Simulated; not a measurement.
# BN: Sn on a B site

Aim: put Sn on a B site into a supercell of BN, relax it, and see where its spin, its levels and any extra charge sit.

Method: DFT PBE, scalar-relativistic, plane waves, PAW.

## Step 1: The system as given

The structure is cubic, space group F-43m (No. 216). The conventional cell has a = 3.626 Å, b = 3.626 Å, c = 3.626 Å, α = 90.00°, β = 90.00°, γ = 90.00°. B (site symmetry -43m) has 4 N at 1.57 Å as nearest neighbours. N (site symmetry -43m) is surrounded by 4 B at 1.57 Å.

As a file:

```xyz
54
Lattice="0.0000 5.4390 5.4390 5.4390 0.0000 5.4390 5.4390 5.4390 0.0000" Properties=species:S:1:pos:R:3 pbc="T T T"
B     0.0000    0.0000    0.0000
B     1.8130    1.8130    0.0000
B     3.6260    3.6260    0.0000
B     1.8130    0.0000    1.8130
B     3.6260    1.8130    1.8130
B     5.4390    3.6260    1.8130
B     3.6260    0.0000    3.6260
B     5.4390    1.8130    3.6260
B     7.2520    3.6260    3.6260
B     0.0000    1.8130    1.8130
B     1.8130    3.6260    1.8130
B     3.6260    5.4390    1.8130
B     1.8130    1.8130    3.6260
B     3.6260    3.6260    3.6260
B     5.4390    5.4390    3.6260
B     3.6260    1.8130    5.4390
B     5.4390    3.6260    5.4390
B     7.2520    5.4390    5.4390
B     0.0000    3.6260    3.6260
B     1.8130    5.4390    3.6260
B     3.6260    7.2520    3.6260
B     1.8130    3.6260    5.4390
B     3.6260    5.4390    5.4390
B     5.4390    7.2520    5.4390
B     3.6260    3.6260    7.2520
B     5.4390    5.4390    7.2520
B     7.2520    7.2520    7.2520
N     2.7195    2.7195    2.7195
N     4.5325    4.5325    2.7195
N     6.3455    6.3455    2.7195
N     4.5325    2.7195    4.5325
N     6.3455    4.5325    4.5325
N     8.1585    6.3455    4.5325
N     6.3455    2.7195    6.3455
N     8.1585    4.5325    6.3455
N     9.9715    6.3455    6.3455
N     2.7195    4.5325    4.5325
N     4.5325    6.3455    4.5325
N     6.3455    8.1585    4.5325
N     4.5325    4.5325    6.3455
N     6.3455    6.3455    6.3455
N     8.1585    8.1585    6.3455
N     6.3455    4.5325    8.1585
N     8.1585    6.3455    8.1585
N     9.9715    8.1585    8.1585
N     2.7195    6.3455    6.3455
N     4.5325    8.1585    6.3455
N     6.3455    9.9715    6.3455
N     4.5325    6.3455    8.1585
N     6.3455    8.1585    8.1585
N     8.1585    9.9715    8.1585
N     6.3455    6.3455    9.9715
N     8.1585    8.1585    9.9715
N     9.9715    9.9715    9.9715
```

The runs take a perfect supercell of 54 atoms; the defect goes to fractional position (0.000, 0.000, 0.000).

## Step 2: The perfect supercell

Contents of input.yaml:

```yaml
crystal:
  lattice:
    - [0.0, 5.439003, 5.439003]
    - [5.439003, 0.0, 5.439003]
    - [5.439003, 5.439003, 0.0]
  atoms:
    - { symbol: B, position: [0.0, 0.0, 0.0] }
    - { symbol: B, position: [0.0, 0.0, 0.333333] }
    - { symbol: B, position: [0.0, 0.0, 0.666667] }
    - { symbol: B, position: [0.0, 0.333333, 0.0] }
    - { symbol: B, position: [0.0, 0.333333, 0.333333] }
    - { symbol: B, position: [0.0, 0.333333, 0.666667] }
    - { symbol: B, position: [0.0, 0.666667, 0.0] }
    - { symbol: B, position: [0.0, 0.666667, 0.333333] }
    - { symbol: B, position: [0.0, 0.666667, 0.666667] }
    - { symbol: B, position: [0.333333, 0.0, 0.0] }
    - { symbol: B, position: [0.333333, 0.0, 0.333333] }
    - { symbol: B, position: [0.333333, 0.0, 0.666667] }
    - { symbol: B, position: [0.333333, 0.333333, 0.0] }
    - { symbol: B, position: [0.333333, 0.333333, 0.333333] }
    - { symbol: B, position: [0.333333, 0.333333, 0.666667] }
    - { symbol: B, position: [0.333333, 0.666667, 0.0] }
    - { symbol: B, position: [0.333333, 0.666667, 0.333333] }
    - { symbol: B, position: [0.333333, 0.666667, 0.666667] }
    - { symbol: B, position: [0.666667, 0.0, 0.0] }
    - { symbol: B, position: [0.666667, 0.0, 0.333333] }
    - { symbol: B, position: [0.666667, 0.0, 0.666667] }
    - { symbol: B, position: [0.666667, 0.333333, 0.0] }
    - { symbol: B, position: [0.666667, 0.333333, 0.333333] }
    - { symbol: B, position: [0.666667, 0.333333, 0.666667] }
    - { symbol: B, position: [0.666667, 0.666667, 0.0] }
    - { symbol: B, position: [0.666667, 0.666667, 0.333333] }
    - { symbol: B, position: [0.666667, 0.666667, 0.666667] }
    - { symbol: "N", position: [0.25, 0.25, 0.25] }
    - { symbol: "N", position: [0.25, 0.25, 0.583333] }
    - { symbol: "N", position: [0.25, 0.25, 0.916667] }
    - { symbol: "N", position: [0.25, 0.583333, 0.25] }
    - { symbol: "N", position: [0.25, 0.583333, 0.583333] }
    - { symbol: "N", position: [0.25, 0.583333, 0.916667] }
    - { symbol: "N", position: [0.25, 0.916667, 0.25] }
    - { symbol: "N", position: [0.25, 0.916667, 0.583333] }
    - { symbol: "N", position: [0.25, 0.916667, 0.916667] }
    - { symbol: "N", position: [0.583333, 0.25, 0.25] }
    - { symbol: "N", position: [0.583333, 0.25, 0.583333] }
    - { symbol: "N", position: [0.583333, 0.25, 0.916667] }
    - { symbol: "N", position: [0.583333, 0.583333, 0.25] }
    - { symbol: "N", position: [0.583333, 0.583333, 0.583333] }
    - { symbol: "N", position: [0.583333, 0.583333, 0.916667] }
    - { symbol: "N", position: [0.583333, 0.916667, 0.25] }
    - { symbol: "N", position: [0.583333, 0.916667, 0.583333] }
    - { symbol: "N", position: [0.583333, 0.916667, 0.916667] }
    - { symbol: "N", position: [0.916667, 0.25, 0.25] }
    - { symbol: "N", position: [0.916667, 0.25, 0.583333] }
    - { symbol: "N", position: [0.916667, 0.25, 0.916667] }
    - { symbol: "N", position: [0.916667, 0.583333, 0.25] }
    - { symbol: "N", position: [0.916667, 0.583333, 0.583333] }
    - { symbol: "N", position: [0.916667, 0.583333, 0.916667] }
    - { symbol: "N", position: [0.916667, 0.916667, 0.25] }
    - { symbol: "N", position: [0.916667, 0.916667, 0.583333] }
    - { symbol: "N", position: [0.916667, 0.916667, 0.916667] }
basis:
  ecutwfc: 420
  fft_grid_basis: typed
kpoints:
  mp_grid: { grid: [2, 2, 2] }
hamiltonian:
  xc: pbe
  pseudopotentials: { kind: paw }
scf:
  occupations: { method: gaussian, width: 0.05 }
output:
  forces: true
  stress: false
  eigenvalues: true
  bader: false
  write_density: true
  volumetric_format: npy
```

The run is started by

```
> dft run input.yaml --threads 4 --pin off --max-ram 10240MiB --backend cpu --events-out ev --progress --plain --runs-dir out
```

Output (excerpt; [...] marks lines left out):

```text
Warning: the atoms were moved onto the symmetric positions of the space group found under crystal.symmetry.tolerance 1.0e-5 (fractional; no operation is sought that the atoms, as they stand in a round, miss by more than twice it, and no atom is moved by as much as it), and the run uses [...]
Warning: RAYON_NUM_THREADS=4 ignored (pool sized by the plan → 4); use --threads N
[...]
Pseudopotentials: kind: paw
Pseudopotential: B, paw, valence charge 3, recommended cutoff 420 eV (normal), B.paw
Pseudopotential: N, paw, valence charge 5, recommended cutoff 420 eV (normal), N.paw
Functional definition: PBE
[...]
Crystal: 54 atoms, lattice volume = 321.801 Å³
Basis set: ecut = 420 eV, 6231 PW (Γ), exchange–correlation on 108×108×108 points (8 copies of the dense FFT grid, shifted against one another)
[...]
k-points: 3 of 8
[...]
SCF iter   1: F=—  HF=-14641.335660 eV  |F-HF|=—  |Δ(HF+E_count)|=         —  Δρ=1.77e-3  dr2=6.35e-3  ethr=1.77e-3  ⟨swp⟩=5.0  Hψ=1925  notcnv=0  defer=96
[...]
SCF iter   6: F=-14641.340486 eV  HF=-14641.340486 eV  |F-HF|=5.64e-10  |Δ(HF+E_count)|=   2.95e-8  Δρ=4.10e-7  dr2=2.28e-10  ethr=1.08e-11  ⟨swp⟩=7.7  Hψ=1439  notcnv=0
[...]
SCF converged after 6 iterations
Free energy (F): -14641.340486 eV
[...]
E sigma→0 (E₀):  -14641.340486 eV
Fermi energy:    13.266240 eV
[...]
--- Forces (eV/Å), atoms counted from 1 ---
  atom   1  B     -0.00000000     0.00000000     0.00000000
  atom   2  B     -0.00000000     0.00000000     0.00000000
  atom   3  B     -0.00000000     0.00000000    -0.00000000
  atom   4  B     -0.00000000     0.00000000    -0.00000000
  atom   5  B     -0.00000000     0.00000000    -0.00000000
  atom   6  B     -0.00000000     0.00000000    -0.00000000
  atom   7  B     -0.00000000     0.00000000     0.00000000
  atom   8  B     -0.00000000     0.00000000     0.00000000
[...]
--- Band table (eV) ---
[...]
```

Run time: 3.6 s. Hardware: 4 threads of Arm Neoverse N1, shared host; peak memory 1 GiB.

## Step 3: Relaxing the defect cell


Contents of input.yaml:

```yaml
crystal:
  lattice:
    - [0.0, 5.439003, 5.439003]
    - [5.439003, 0.0, 5.439003]
    - [5.439003, 5.439003, 0.0]
  atoms:
    - { symbol: Sn, position: [0.0033296762, 0.0009549204, -0.0075605987], spin: 0.5 }
    - { symbol: B, position: [-0.0041785249, -0.0019235203, 0.3412670686] }
    - { symbol: B, position: [0.0018249387, -0.0009736419, 0.6650783157] }
    - { symbol: B, position: [-0.0100989282, 0.3370716798, -0.0025852979] }
    - { symbol: B, position: [0.0, 0.333333, 0.333333] }
    - { symbol: B, position: [-0.0078236708, 0.3378042222, 0.6695768842] }
    - { symbol: B, position: [-0.0067989673, 0.6723706297, -0.0019218103] }
    - { symbol: B, position: [0.0019984988, 0.6644239977, 0.3260109377] }
    - { symbol: B, position: [0.0, 0.666667, 0.666667] }
    - { symbol: B, position: [0.3378514115, -0.0025848005, 0.0022435564] }
    - { symbol: B, position: [0.333333, 0.0, 0.333333] }
    - { symbol: B, position: [0.3391511642, -0.0032634908, 0.6708605709] }
    - { symbol: B, position: [0.333333, 0.333333, 0.0] }
    - { symbol: B, position: [0.333333, 0.333333, 0.333333] }
    - { symbol: B, position: [0.333333, 0.333333, 0.666667] }
    - { symbol: B, position: [0.3380178931, 0.6695049603, -0.0062143806] }
    - { symbol: B, position: [0.333333, 0.666667, 0.333333] }
    - { symbol: B, position: [0.333333, 0.666667, 0.666667] }
    - { symbol: B, position: [0.6681882282, 0.0028683659, -0.0018408294] }
    - { symbol: B, position: [0.6627282407, -0.0013497033, 0.325706469] }
    - { symbol: B, position: [0.666667, 0.0, 0.666667] }
    - { symbol: B, position: [0.6635290821, 0.3324697986, 0.0056835884] }
    - { symbol: B, position: [0.666667, 0.333333, 0.333333] }
    - { symbol: B, position: [0.666667, 0.333333, 0.666667] }
    - { symbol: B, position: [0.666667, 0.666667, 0.0] }
    - { symbol: B, position: [0.666667, 0.666667, 0.333333] }
    - { symbol: B, position: [0.666667, 0.666667, 0.666667] }
    - { symbol: "N", position: [0.25, 0.25, 0.25] }
    - { symbol: "N", position: [0.2501451292, 0.2533370838, 0.585497975] }
    - { symbol: "N", position: [0.2497893856, 0.2469448317, 0.916947446] }
    - { symbol: "N", position: [0.2497798776, 0.5825442959, 0.2576841182] }
    - { symbol: "N", position: [0.25, 0.583333, 0.583333] }
    - { symbol: "N", position: [0.2573427264, 0.5814952105, 0.9181838589] }
    - { symbol: "N", position: [0.246783052, 0.9065734461, 0.2578736007] }
    - { symbol: "N", position: [0.2524187302, 0.9209205386, 0.5832669591] }
    - { symbol: "N", position: [0.2513096176, 0.9188554766, 0.9180381242], spin: 0.5 }
    - { symbol: "N", position: [0.5847330023, 0.2482454296, 0.2533173664] }
    - { symbol: "N", position: [0.583333, 0.25, 0.583333] }
    - { symbol: "N", position: [0.5892227302, 0.2490720511, 0.9096268224] }
    - { symbol: "N", position: [0.583333, 0.583333, 0.25] }
    - { symbol: "N", position: [0.583333, 0.583333, 0.583333] }
    - { symbol: "N", position: [0.583333, 0.583333, 0.916667] }
    - { symbol: "N", position: [0.5883831255, 0.9114396736, 0.2434894372] }
    - { symbol: "N", position: [0.583333, 0.916667, 0.583333] }
    - { symbol: "N", position: [0.583333, 0.916667, 0.916667] }
    - { symbol: "N", position: [0.9107608658, 0.2554515181, 0.2490405907] }
    - { symbol: "N", position: [0.9122297449, 0.2514301417, 0.581899682] }
    - { symbol: "N", position: [0.9154903023, 0.2468321475, 0.9208756471], spin: 0.5 }
    - { symbol: "N", position: [0.9215495401, 0.5836305727, 0.2513615216] }
    - { symbol: "N", position: [0.916667, 0.583333, 0.583333] }
    - { symbol: "N", position: [0.916667, 0.583333, 0.916667] }
    - { symbol: "N", position: [0.9211939891, 0.9177917206, 0.2481584352], spin: 0.5 }
    - { symbol: "N", position: [0.916667, 0.916667, 0.583333] }
    - { symbol: "N", position: [0.9136849175, 0.9151807548, 0.9161988578], spin: 0.5 }
magnetization:
  spin_polarized: true
basis:
  ecutwfc: 420
  fft_grid_basis: typed
kpoints:
  mp_grid: { grid: [2, 2, 2] }
hamiltonian:
  xc: pbe
  pseudopotentials: { kind: paw }
scf:
  occupations: { method: gaussian, width: 0.05 }
output:
  forces: true
  stress: false
  eigenvalues: false
  bader: false
  write_density: false
  volumetric_format: npy
  populations: true
relax:
  adjacent_minimum: "off"
  max_steps: 25
  f_tol: 0.05
```

The run is started by

```
> dft run input.yaml --threads 4 --pin off --max-ram 10240MiB --backend cpu --events-out ev --progress --plain --runs-dir out
```

Output:

```text
settings of this run that can trade accuracy for cost: output.eigenvalues: false. Do not mix this run's numbers with those of runs without the same settings; the input reference describes each key
Warning: RAYON_NUM_THREADS=4 ignored (pool sized by the plan → 4); use --threads N
Engine: dft, aarch64-unknown-linux-gnu
[... 1 set-up line as earlier in the session ...]
Pseudopotential: Sn, paw, valence charge 14, recommended cutoff 420 eV (normal), Sn.paw
[... 3 set-up lines as earlier in the session ...]
  parameter kappa = 0.804
  parameter beta = 0.06672455060314922
  exchange = pbe_x(kappa = kappa, mu = beta*pi^2/3)
  correlation = pbe_c(beta = beta)
Crystal: 54 atoms, lattice volume = 321.801 Å³
Basis set: ecut = 420 eV, 6231 PW (Γ), exchange–correlation on 108×108×108 points (8 copies of the dense FFT grid, shifted against one another)
Bands: 169, of which v1, the nominal top of the filled ones, is band 114 counted from 1 (113 counted from 0)
Symmetry: 1 space group operations
Space group: P1 (ITA 1), of the structure as read, at distance tolerance 6.9e-5 Å
Magnetic group: BNS 1.1 (UNI 1), of the structure as read, at distance tolerance 6.9e-5 Å
k-points: 8
Non-local potential: Sn, projectors of the file, l = 0: 2, l = 1: 2, l = 2: 2, l = 3: 2
Non-local potential: B, projectors of the file, l = 0: 2, l = 1: 2, l = 2: 1
Non-local potential: N, projectors of the file, l = 0: 2, l = 1: 2, l = 2: 1
PAW form: soft (Blöchl's): semilocal exchange-correlation on the pseudo side does not see the compensation charge
PAW one-centre angular grid: Sn, 590 points (default); XC on 64 Gauss nodes
PAW one-centre angular grid: B, 110 points (default); XC on 64 Gauss nodes
PAW one-centre angular grid: N, 110 points (default); XC on 64 Gauss nodes
Initial density: superposition of atomic densities (chi_scale 0.1, normalization cell, long waves kept (reshape's long-wave potential 0.16 eV rms))
Starting moments: Σ|m| = 2.5 μB on 5 of 54 sites
Initial wavefunctions: pseudopotential atomic-orbital guess
Functional: x = pbe(κ = 0.804, μ = 0.2195149727645171), c = pbe(β = 0.06672455060314922)
SCF iter   1: F=—  HF=-20500.759606 eV  |F-HF|=—  |Δ(HF+E_count)|=         —  Δρ=8.52e-2 (↑7.28e-2 ↓8.52e-2)  dr2=6.48e1  dr2_m=6.66e-1  M=0.000 μB ∫|m|=0.360 μB  β_m=0.30  ethr=3.10e-3  ⟨swp⟩=6.9  Hψ=13640  notcnv=0  defer=347
preconditioner: auto → Resta (q_TF=auto, 2.574 Å⁻¹)  ε∞=3.7  [insulator: Δε(μ)=0.482 eV  Ē_g=18.765 eV  σ=0.050 eV  W_gap=1.00  n_scr=88 (ndim 8)  ℏωp=31.1 eV  f_vac=0.000  D(μ)=0.00/eV (n_scr^D=0)  ε∞_Penn≈3.7]
spin=Collinear: Resta preconditioning applied to the charge; magnetization (m = ρ↑ − ρ↓) channel mixes plain (no charge-response kernel on spin).
SCF iter   2: F=—  HF=-20486.564818 eV  |F-HF|=—  |Δ(HF+E_count)|=    1.42e1  Δρ=5.17e-2 (↑4.43e-2 ↓5.17e-2)  dr2=2.24e1  dr2_m=3.42e-1  M=0.000 μB ∫|m|=0.276 μB  β_m=0.30  ethr=3.10e-3  ⟨swp⟩=3.0  Hψ=5034  notcnv=0  defer=790
SCF iter   3: F=—  HF=-20480.404228 eV  |F-HF|=—  |Δ(HF+E_count)|=    6.16e0  Δρ=2.22e-2 (↑2.22e-2 ↓2.10e-2)  dr2=3.01e0  dr2_m=1.78e-1  M=0.000 μB ∫|m|=0.223 μB  β_m=0.30  ethr=3.10e-3  ⟨swp⟩=3.1  Hψ=3928  notcnv=0  defer=790
SCF iter   4: F=—  HF=-20479.844372 eV  |F-HF|=—  |Δ(HF+E_count)|=   5.60e-1  Δρ=6.82e-3 (↑6.82e-3 ↓5.75e-3)  dr2=4.89e-2  dr2_m=9.33e-2  M=0.000 μB ∫|m|=0.172 μB  β_m=0.30  ethr=1.32e-3  ⟨swp⟩=2.1  Hψ=4478  notcnv=0  defer=795
SCF iter   5: F=—  HF=-20479.887458 eV  |F-HF|=—  |Δ(HF+E_count)|=   4.31e-2  Δρ=4.96e-3 (↑4.96e-3 ↓4.33e-3)  dr2=2.14e-2  dr2_m=4.99e-2  M=0.000 μB ∫|m|=0.133 μB  β_m=0.30  ethr=2.15e-5  ⟨swp⟩=2.1  Hψ=3780  notcnv=0  defer=795
SCF iter   6: F=—  HF=-20479.916786 eV  |F-HF|=—  |Δ(HF+E_count)|=   2.93e-2  Δρ=3.25e-3 (↑2.90e-3 ↓3.25e-3)  dr2=2.15e-3  dr2_m=2.70e-2  M=0.000 μB ∫|m|=0.102 μB  β_m=0.30  ethr=9.45e-6  ⟨swp⟩=2.0  Hψ=3815  notcnv=0  defer=795
[... 124 lines left out ...]
    - { symbol: B, position: [0.6667081807249289, 0.666617599660928, 0.666628707821601] }
    - { symbol: N, position: [0.2500522628737971, 0.24994406624038196, 0.24996655123659897] }
    - { symbol: N, position: [0.2501718029603177, 0.25007447834752483, 0.5837224125743318] }
    - { symbol: N, position: [0.25017473370298854, 0.2500764349729426, 0.9159500961011358] }
    - { symbol: N, position: [0.2501738034945599, 0.5837013753797438, 0.2500973665650068] }
    - { symbol: N, position: [0.2499490762727376, 0.5833103564296809, 0.5833310069144728] }
    - { symbol: N, position: [0.25017439308708284, 0.5836983566630021, 0.9159527318982745] }
    - { symbol: N, position: [0.2501873636734544, 0.9159268443666484, 0.25008514687140804] }
    - { symbol: N, position: [0.2501768228070422, 0.9159260783309575, 0.5837173235465787] }
    - { symbol: N, position: [0.29896167961012, 0.9002989619811794, 0.9003360932962865] }
    - { symbol: N, position: [0.5837955776697975, 0.25007794215496904, 0.25009783810021075] }
    - { symbol: N, position: [0.5834098571612834, 0.24985097714063093, 0.5833264336670256] }
    - { symbol: N, position: [0.583795845816869, 0.2500903698574887, 0.9159440734831519] }
    - { symbol: N, position: [0.5834148483411885, 0.5833078106074567, 0.2498657082671334] }
    - { symbol: N, position: [0.5834074894149556, 0.5833160119869835, 0.5833259518294364] }
    - { symbol: N, position: [0.5830341020265315, 0.5829418044525791, 0.9169686078605258] }
    - { symbol: N, position: [0.5837964808525781, 0.915921677077474, 0.2500909767516101] }
    - { symbol: N, position: [0.5830490202527828, 0.9169558956369929, 0.5829435841323185] }
    - { symbol: N, position: [0.5830381177852326, 0.9169568860213317, 0.9169548958184403] }
    - { symbol: N, position: [0.9160371419707615, 0.2500764601924975, 0.25009705459528975] }
    - { symbol: N, position: [0.9160273904219707, 0.2500785221299037, 0.58371943765233] }
    - { symbol: N, position: [0.9004073144920197, 0.2988680829647503, 0.900333361200197] }
    - { symbol: N, position: [0.9160332297386318, 0.5837012644174187, 0.25009022119912894] }
    - { symbol: N, position: [0.917052806308362, 0.582953059468868, 0.5829433393301641] }
    - { symbol: N, position: [0.9170560032231555, 0.5829364288785249, 0.9169626783369851] }
    - { symbol: N, position: [0.9004261592830066, 0.9003309532182181, 0.29882738033460465] }
    - { symbol: N, position: [0.917057253883014, 0.9169488846626328, 0.5829374879102337] }
    - { symbol: N, position: [0.9003945274741821, 0.9002948032244692, 0.900318550443336] }
--- Löwdin populations: 54 sites ---
  site symbol       q [e]    m [muB]
     0     Sn     12.2966    -0.0000
     1      B      2.7268     0.0000
     2      B      2.7269    -0.0000
     3      B      2.7269    -0.0000
     4      B      2.6937    -0.0000
     5      B      2.7269    -0.0000
     6      B      2.7269     0.0000
     7      B      2.7269     0.0000
     8      B      2.6882     0.0000
     9      B      2.7269     0.0000
    10      B      2.6937    -0.0000
    11      B      2.7269    -0.0000
    12      B      2.6937    -0.0000
    13      B      2.6937    -0.0000
    14      B      2.6981     0.0000
    15      B      2.7269     0.0000
    16      B      2.6981     0.0000
    17      B      2.6981     0.0000
    18      B      2.7269    -0.0000
    19      B      2.7269     0.0000
    20      B      2.6882     0.0000
    21      B      2.7269     0.0000
    22      B      2.6981    -0.0000
    23      B      2.6981     0.0000
    24      B      2.6882     0.0000
    25      B      2.6981    -0.0000
    26      B      2.6882     0.0000
    27      N      5.2935     0.0000
    28      N      5.2914     0.0000
    29      N      5.2914    -0.0000
    30      N      5.2914     0.0000
    31      N      5.2844    -0.0000
    32      N      5.2914    -0.0000
    33      N      5.2914     0.0000
    34      N      5.2914    -0.0000
    35      N      5.4480     0.0000
    36      N      5.2914     0.0000
    37      N      5.2844    -0.0000
    38      N      5.2914    -0.0000
    39      N      5.2844    -0.0000
    40      N      5.2844    -0.0000
    41      N      5.2715    -0.0000
    42      N      5.2914     0.0000
    43      N      5.2715    -0.0000
    44      N      5.2715    -0.0000
    45      N      5.2914     0.0000
    46      N      5.2914     0.0000
    47      N      5.4480     0.0000
    48      N      5.2914     0.0000
    49      N      5.2715    -0.0000
    50      N      5.2715    -0.0000
    51      N      5.4480    -0.0000
    52      N      5.2715    -0.0000
    53      N      5.4480     0.0000
  spilling = 0.004033 (of n_electrons = 227.000000)
settings of this run that can trade accuracy for cost: output.eigenvalues: false. Do not mix this run's numbers with those of runs without the same settings; the input reference describes each key
```

Wall time 2.1 min (4 threads of Arm Neoverse N1, shared host); peak memory 1.9 GiB.

| step | energy from step 1 (eV) | largest force component (eV/Å) |
| --- | --- | --- |
| 1 | 0.000 | 19.551 |
| 2 | -13.700 | 5.363 |
| 3 | -15.933 | 0.361 |
| 4 | -15.961 | 0.020 |
| 5 | -15.961 | 0.020 |

(Part 1 of 3 ends here.)
